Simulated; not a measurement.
# Excited configurations of Se

Aim: excitation energies and quantum defects of the outer electron of Se, by total-energy differences.

Program: a radial shooting solver on a logarithmic mesh, Libxc functionals. Level of theory: scalar-relativistic Kohn-Sham, BLYP, spin-polarised, spherical densities, finite nucleus; open shells are filled with parallel spins first. These are calculated values, not measurements, unless marked.

6 further runs of the same task are left out: 6 that didn't finish.

## Step 1: The atom as given

```
element            : selenium (Z = 34)
charge             : 0
electrons          : 34
configuration      : [Ar] 3d10 4s2 4p4
nuclear rms radius : 4.14 fm
```

Outer shells as boxes (Hund's rule):

Se
```
[Ar] core
3d [↑↓][↑↓][↑↓][↑↓][↑↓]
4s [↑↓]
4p [↑↓][↑ ][↑ ]
```

## Step 2: Ground configuration: [Ar] 3d10 4s2 4p4

Input:

```text
Z 34
configuration [Ar] 3d10 4s2 4p4
relativity scalar-relativistic
functional b88,lyp
spin polarised
nucleus finite rms 4.14 fm
c 137.035999084
```

## Step 3: The ion: [Ar] 3d10 4s2 4p3

Input:

```text
Z 34
configuration [Ar] 3d10 4s2 4p3
relativity scalar-relativistic
functional b88,lyp
spin polarised
nucleus finite rms 4.14 fm
c 137.035999084
```

## Step 4: Outer electron in 4d: [Ar] 3d10 4s2 4p3 4d1

Input:

```text
Z 34
configuration [Ar] 3d10 4s2 4p3 4d1
relativity scalar-relativistic
functional b88,lyp
spin polarised
nucleus finite rms 4.14 fm
c 137.035999084
```

## Step 5: Outer electron in 5p: [Ar] 3d10 4s2 4p3 5p1

Input:

```text
Z 34
configuration [Ar] 3d10 4s2 4p3 5p1
relativity scalar-relativistic
functional b88,lyp
spin polarised
nucleus finite rms 4.14 fm
c 137.035999084
```

## Step 6: Outer electron in 6p: [Ar] 3d10 4s2 4p3 6p1

Input:

```text
Z 34
configuration [Ar] 3d10 4s2 4p3 6p1
relativity scalar-relativistic
functional b88,lyp
spin polarised
nucleus finite rms 4.14 fm
c 137.035999084
```

Q: Predict the outcome of this session. Wanted: for each run, outer orbital; excitation; binding; n*; quantum defect; <r>.

The runs gave:

| outer orbital | excitation (eV) | binding (eV) | n* | quantum defect | <r> (bohr) |
| --- | --- | --- | --- | --- | --- |
| 4d | 7.700 | 1.927 | 2.657 | 1.343 | 7.561 |
| 5p | 7.231 | 2.396 | 2.383 | 2.617 | 7.841 |
| 6p | 8.282 | 1.345 | 3.181 | 2.819 | 15.30 |

In words: Binding is E(ion) − E, and n* = 1/√(2·binding) in atomic units. The Δ-SCF energy to the ion that was run is 9.627 eV (NIST's first ionisation energy, to the ion's ground state: 9.752 eV, measured). Mean quantum defects: d 1.34, p 2.72. They fall with l, since high-l orbitals stay out of the core. Self-interaction in the functional shifts them, so they are the method's values and not measured ones. Open shells are spherical and high-spin; term and fine-structure splittings are not resolved.

**Sources of the measured values.**

NIST reports: ionisation energy of Se 9.75237 eV.

Cost: 5 timed runs behind this took 0.24 to 0.73 s of wall time each (median 0.3 s), on one thread (processor not recorded).
